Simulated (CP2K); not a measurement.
RbAu under changes of volume

One of the cells (34.410 Å³/atom); the others are scaled copies at fixed shape and fractional positions:

```xyz
2
Lattice="4.0980 0.0000 0.0000 0.0000 4.0980 0.0000 0.0000 0.0000 4.0980" Properties=species:S:1:pos:R:3 pbc="T T T"
Au    0.0000    0.0000    0.0000
Rb    2.0490    2.0490    2.0490
```

```yaml
Program: CP2K 2026.2
Functional: PBEsol
Potentials_or_basis: POTENTIAL_UZH Au GTH-PBE-q11, Rb GTH-PBE-q9; DZVP-MOLOPT-PBE-GTH basis
Density_cutoff: 6803 eV
k_mesh: 7 × 7 × 7
Occupations: fermi-dirac, width 0.0259 eV
Spin: no spin polarisation
```

| volume (Å³/atom) | energy over the lowest point (meV/atom) | pressure (GPa) | gap on the mesh (eV) |
| --- | --- | --- | --- |
| 32.345 | ? | ? | ? |
| 33.034 | 0.70 | 0.3 | 0.99 |
| 33.722 | 0.00 | 0.0 | 1.00 |
| 34.410 | 0.64 | -0.3 | 1.02 |
| 35.098 | 2.48 | -0.6 | 1.03 |
| 35.786 | 5.37 | -0.8 | 1.04 |
| 36.475 | 9.21 | -1.0 | 1.06 |

What does the run at 32.345 Å³/atom give?

Energy over the lowest point 2.92 meV/atom; pressure 0.7 GPa; gap on the mesh 0.98 eV.

Worked out: A Birch-Murnaghan fit of order 3 (a polynomial in V^(-2/3)) to the other rows has its minimum at 33.72 Å³/atom with B0 = V·E''(V) = 15.3 GPa and B' = 4.9. It gives 2.92 meV/atom at 32.345 Å³/atom, against the run's 2.92, and -dE/dV = 0.7 GPa, against 0.7. 

Energies are extrapolated to zero smearing.

Caveats: with these potentials and basis sets, volumes of gold and of layered tellurides can stand 1.5 % and more from those of plane-wave programs; the potentials were made for another functional, which shifts forces and pressure; spin-orbit coupling is left out, which moves the levels of the heavy elements; an odd mesh through Γ misses points on the zone boundary, where band edges often lie; the basis of atomic orbitals isn't converged, which shifts pressures, moduli and gaps.

Timing: 7 timed runs behind this (PBEsol single point; inputs of 2 atoms) took 14 to 21 s of wall time each (median 15 s), on 2 threads of Arm Neoverse V2. Launch command: `OMP_NUM_THREADS=2 cp2k.psmp -i rbau_eos.inp -o rbau_eos.out`. The hosts were shared with other jobs, which can slow a run.
